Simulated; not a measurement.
# HgTe: response to strain

HgTe is deformed so: equal xx and yy strain of -2 %. What stress and forces result, by LAPW, PAW and all-electron datasets made for the crystal?

Computed with an electronic-structure code (DFT PBE, scalar-relativistic, unless a step's input says otherwise).

**1. The system as given**

The structure is cubic, space group Fm-3m (No. 225). Conventional cell: a = 5.843 Å, b = 5.843 Å, c = 5.843 Å, α = 90.00°, β = 90.00°, γ = 90.00°. Hg (site symmetry m-3m) is surrounded by 6 Te at 2.92 Å. Te (site symmetry m-3m) is surrounded by 6 Hg at 2.92 Å.

Structure file:

```cif
data_structure
_symmetry_space_group_name_H-M 'Fm-3m'
_symmetry_Int_Tables_number 225
_cell_length_a 5.8430
_cell_length_b 5.8430
_cell_length_c 5.8430
_cell_angle_alpha 90.000
_cell_angle_beta 90.000
_cell_angle_gamma 90.000
_cell_volume 199.48
loop_
_atom_site_label
_atom_site_type_symbol
_atom_site_symmetry_multiplicity
_atom_site_Wyckoff_symbol
_atom_site_fract_x
_atom_site_fract_y
_atom_site_fract_z
_atom_site_occupancy
Hg1 Hg 4 a 0.00000 0.00000 0.00000 1
Te1 Te 4 b 0.50000 0.00000 0.00000 1
```

The file gives the conventional cell by its symmetry; the runs use the cell typed in the input.

Atoms are numbered in the order of the input: Hg1, Te2.

**2. After the deformation**

Space group Fm-3m before, I4/mmm after.

**3. LAPW, all electrons**

Contents of input.yaml:

```yaml
crystal:
  lattice:
    - [0.0, 2.86307, 2.9215]
    - [2.86307, 0.0, 2.9215]
    - [2.86307, 2.86307, 0.0]
  atoms:
    - { symbol: Hg, position: [0.0, 0.0, 0.0] }
    - { symbol: Te, position: [0.5, 0.5, 0.5] }
kpoints:
  mp_grid: { grid: [10, 10, 10] }
  band_path:
    path:
      - [0.0, 0.0, 0.0]
      - [0.0, 0.5, 0.5]
      - [0.25, 0.75, 0.5]
      - [0.0, 0.5, 0.0]
      - [0.0, 0.0, 0.0]
      - [0.5, 0.5, 0.0]
      - [0.37005, 0.62995, 0.0]
      - [-0.37005, 0.37005, 0.0]
      - [0.0, 0.0, 0.0]
    npoints: 5
scf:
  occupations: { method: fermi_dirac, width: 0.08 }
hamiltonian:
  xc: pbe
  pseudopotentials: { kind: all_electron, lapw: { basis_error: 0.001 } }
output:
  forces: true
  stress: true
  eigenvalues: true
```

The run is started by

```bash
$ dft run input.yaml --threads 1 --pin off --max-ram 3072MiB --backend cpu --events-out ev --progress --plain --runs-dir out
```

What it wrote, cut to the lines that bear on the results:

```text
LAPW: plane waves up to 8.008 Å⁻¹, error target 1.0e-3 eV per atom; small_component_spin mean_spin; Te in spheres of 1.410 Å, 24 of its electrons in bands, Dirac shells []; Hg in spheres of 1.453 Å, 44 of its electrons in bands, Dirac shells []
[...]
Pseudopotentials: kind: all_electron
Pseudopotential: Hg, LAPW, valence charge 44, Koelling and Harmon's equation, gaussian nucleus
Pseudopotential: Te, LAPW, valence charge 24, Koelling and Harmon's equation, gaussian nucleus
Functional definition: PBE
[...]
Crystal: 2 atoms, lattice volume = 47.896 Å³
Basis set: ecut = 244.35680040747715 eV, 411 PW (Γ), exchange–correlation at level 2
Bands: 41, of which v1, the nominal top of the filled ones, is band 34 counted from 1 (33 counted from 0)
Symmetry: 16 space group operations
Space group: I4/mmm (ITA 139), of the structure as read, at distance tolerance 3.6e-5 Å
k-points: 102 of 1000
[...]
SCF iter   1: F=—  HF=-718714.121053 eV  |F-HF|=—  |Δ(HF+E_count)|=         —  Δρ=1.97e-2  dr2=3.27e-1  ethr=4.80e-4  ⟨swp⟩=2.6  Hψ=25321  notcnv=0
[...]
SCF iter  10: F=-718713.897298 eV  HF=-718713.897298 eV  |F-HF|=7.68e-9  |Δ(HF+E_count)|=   8.10e-8  Δρ=5.31e-6  dr2=2.13e-8  ethr=2.13e-10  ⟨swp⟩=3.0  Hψ=12513  notcnv=0
[...]
NSCF: frozen V_eff on 41 k-points
SCF converged after 10 iterations
Free energy (F): -718713.897298 eV
[...]
E sigma→0 (E₀):  -718713.890990 eV
Entropy (-TS):   -0.012618 eV (-6.309 meV/atom)
Fermi energy:    17.392073 eV
[...]
--- Forces (eV/Å), atoms counted from 1 ---
  atom   1  Hg    -0.00000000     0.00000000    -0.00000000
  atom   2  Te     0.00000000     0.00000000     0.00000000
[...]
--- Stress (GPa, compression-positive) ---
       15.919610       0.000000       0.000000
        0.000000      15.919610      -0.000000
        0.000000      -0.000000      12.475464
  P = ⅓ Tr σ = 14.7716 GPa (147.716 kbar)
--- Band table (eV; the first three rows and the last of 102) ---
[...]
```

It took 51 s on 1 thread of Arm Neoverse V2, shared host; peak memory 0.59 GiB.

This run gives: pressure 14.77 GPa; no gap.

**4. PAW with frozen cores**

Contents of input.yaml:

```yaml
crystal:
  lattice:
    - [0.0, 2.86307, 2.9215]
    - [2.86307, 0.0, 2.9215]
    - [2.86307, 2.86307, 0.0]
  atoms:
    - { symbol: Hg, position: [0.0, 0.0, 0.0] }
    - { symbol: Te, position: [0.5, 0.5, 0.5] }
kpoints:
  mp_grid: { grid: [10, 10, 10] }
scf:
  occupations: { method: fermi_dirac, width: 0.08 }
hamiltonian:
  xc: pbe
  pseudopotentials: { kind: paw }
output:
  forces: true
  stress: true
  eigenvalues: true
  efg: { contact_densities: true }
```

The run is started by

```bash
$ dft run input.yaml --threads 1 --pin off --max-ram 3072MiB --backend cpu --events-out ev --progress --plain --runs-dir out
```

What it wrote, cut to the lines that bear on the results:

```text
Te, Hg: output.efg is read without spin–orbit coupling, which moves field gradients at and beside such atoms by some per cent and up to a factor of two; PAW files take it under magnetization.noncollinear and magnetization.spin_orbit
[...]
Pseudopotentials: kind: paw
Pseudopotential: Hg, paw, valence charge 20, recommended cutoff 420 eV (normal)
Pseudopotential: Te, paw, valence charge 16, recommended cutoff 420 eV (normal)
[... 1 set-up line as earlier in the session ...]
[...]
Crystal: 2 atoms, lattice volume = 47.896 Å³
Basis set: ecut = 420 eV, 941 PW (Γ), exchange–correlation on 60×60×60 points (8 copies of the dense FFT grid, shifted against one another)
Bands: 22, of which v1, the nominal top of the filled ones, is band 18 counted from 1 (17 counted from 0)
[... 2 set-up lines as earlier in the session ...]
k-points: 102 of 1000
[...]
Free energy (F): -20793.088564 eV
[...]
E sigma→0 (E₀):  -20793.082255 eV
Entropy (-TS):   -0.012618 eV (-6.309 meV/atom)
Fermi energy:    14.427733 eV
[...]
--- Forces (eV/Å), atoms counted from 1 ---
  atom   1  Hg    -0.00000000    -0.00000000     0.00000000
  atom   2  Te     0.00000000     0.00000000    -0.00000000
[...]
--- Stress (GPa, compression-positive) ---
       15.923597       0.000000       0.000000
        0.000000      15.923597       0.000000
        0.000000       0.000000      12.476061
  P = ⅓ Tr σ = 14.7744 GPa (147.744 kbar)
--- PAW observables at the nuclei: V_zz in 10²¹ V/m², potentials from the cell's mean, atoms counted from 1 ---
  atom   1  Hg V_zz =    +3.047306   η = 0.0000   by run symmetry: allowed
            electrostatic potential = -16794.848751 V   contact ρ = 14129394.167037 e/Å³
  atom   2  Te V_zz =    -2.941878   η = 0.0000   by run symmetry: allowed
            electrostatic potential = -8654.076903 V   contact ρ = 1468755.212818 e/Å³
--- Band table (eV; the first three rows and the last of 102) ---
[... band rows left out ...]
[...]
```

Wall time 6.7 s (1 thread of Arm Neoverse V2, shared host); peak memory 0.44 GiB.

In short: pressure 14.77 GPa; no gap; Vzz Hg1 3.05 (η = 0.00), Te2 -2.94 (η = 0.00) (10²¹ V/m²).

**5. All-electron PAW on datasets made for the crystal**

input.yaml: that of step 4 with these lines changed.

```diff
@@ -14,3 +14,3 @@
   xc: pbe
-  pseudopotentials: { kind: paw }
+  pseudopotentials: { kind: all_electron, datasets: crystal }
 output:
```

The run is started by

```bash
$ dft run input.yaml --threads 1 --pin off --max-ram 3072MiB --backend cpu --events-out ev --progress --plain --runs-dir out
```

What it wrote, cut to the lines that bear on the results:

```text
[...]
Te, Hg: output.efg is read without spin–orbit coupling, which moves field gradients at and beside such atoms by some per cent and up to a factor of two; PAW files take it under magnetization.noncollinear and magnetization.spin_orbit
[...]
[... 1 set-up line as earlier in the session ...]
Pseudopotential: Hg, paw, valence charge 20, recommended cutoff 260 eV (normal), Koelling and Harmon's equation, gaussian nucleus
Pseudopotential: Te, paw, valence charge 16, recommended cutoff 260 eV (normal), Koelling and Harmon's equation, gaussian nucleus
[... 1 set-up line as earlier in the session ...]
[...]
Crystal: 2 atoms, lattice volume = 47.896 Å³
Basis set: ecut = 260 eV, 459 PW (Γ), exchange–correlation on 48×48×48 points (8 copies of the dense FFT grid, shifted against one another)
Bands: 13, of which v1, the nominal top of the filled ones, is band 9 counted from 1 (8 counted from 0)
[... 1 set-up line as earlier in the session ...]
[...]
  atom   1  Hg    -0.00000000     0.00000000    -0.00000000
  atom   2  Te     0.00000000     0.00000000     0.00000000
[...]
--- Stress (GPa, compression-positive) ---
       15.920432       0.000000       0.000000
        0.000000      15.920432       0.000000
        0.000000      -0.000000      12.475631
  P = ⅓ Tr σ = 14.7722 GPa (147.722 kbar)
  It holds what live shells' own plane waves past their cutoff add
--- PAW observables at the nuclei: V_zz in 10²¹ V/m², potentials from the cell's mean, atoms counted from 1 ---
  atom   1  Hg V_zz =    +2.996140   η = 0.0000   by run symmetry: allowed
            electrostatic potential = -16794.745848 V   contact ρ = 14120673.159147 e/Å³
  atom   2  Te V_zz =    -2.866779   η = 0.0000   by run symmetry: allowed
            electrostatic potential = -8654.023909 V   contact ρ = 1468596.429115 e/Å³
--- Band table (eV; the first three rows and the last of 102) ---
  k-point 0: bands = ["3.9994", "9.9265", "9.9618", "9.9634", "10.0235", "10.0235", "16.3359", "16.3359", "16.4838", "17.2796", "25.0086"]
[...]
```

Wall time 12 s (1 thread of Arm Neoverse V2, shared host); peak memory 0.55 GiB.

In short: pressure 14.77 GPa; no gap; Vzz Hg1 3.00 (η = 0.00), Te2 -2.87 (η = 0.00) (10²¹ V/m²).

**6. Stress and forces compared**

Stress (GPa, compression positive):

```tsv
method	xx	yy	zz	yz	xz	xy
LAPW	15.92	15.92	12.48	0.00	0.00	0.00
PAW	15.92	15.92	12.48	0.00	0.00	0.00
crystal datasets	15.92	15.92	12.48	0.00	0.00	0.00
```

| method | pressure (GPa) | Vzz Hg1 (10²¹ V/m²) | Vzz Te2 (10²¹ V/m²) | SCF cycles, all passes |
| --- | --- | --- | --- | --- |
| LAPW | 14.77 | – | – | 10 |
| PAW | 14.77 | 3.05 | -2.94 | 6 |
| crystal datasets | 14.77 | 3.00 | -2.87 | 9 |

**7. What came out**

```
                                 quantity                                              value
                                 pressure  LAPW 14.77, PAW 14.77, crystal datasets 14.77 GPa
largest shear or deviatoric stress (LAPW)                                           2.30 GPa
```

**Reading.** The largest part of the stress beyond the pressure is 2.30 GPa in size, in the zz component; the atoms are carried along and not relaxed. No run of the undeformed cell stands beside it, so the pressure holds what the given cell had before the change. PAW: stress within 0.01 GPa of LAPW. Crystal datasets: stress within 0.01 GPa of LAPW. Spin-orbit coupling is left out, though the cell holds Hg; in elements this heavy it can shift bands and gaps by tenths of an eV.
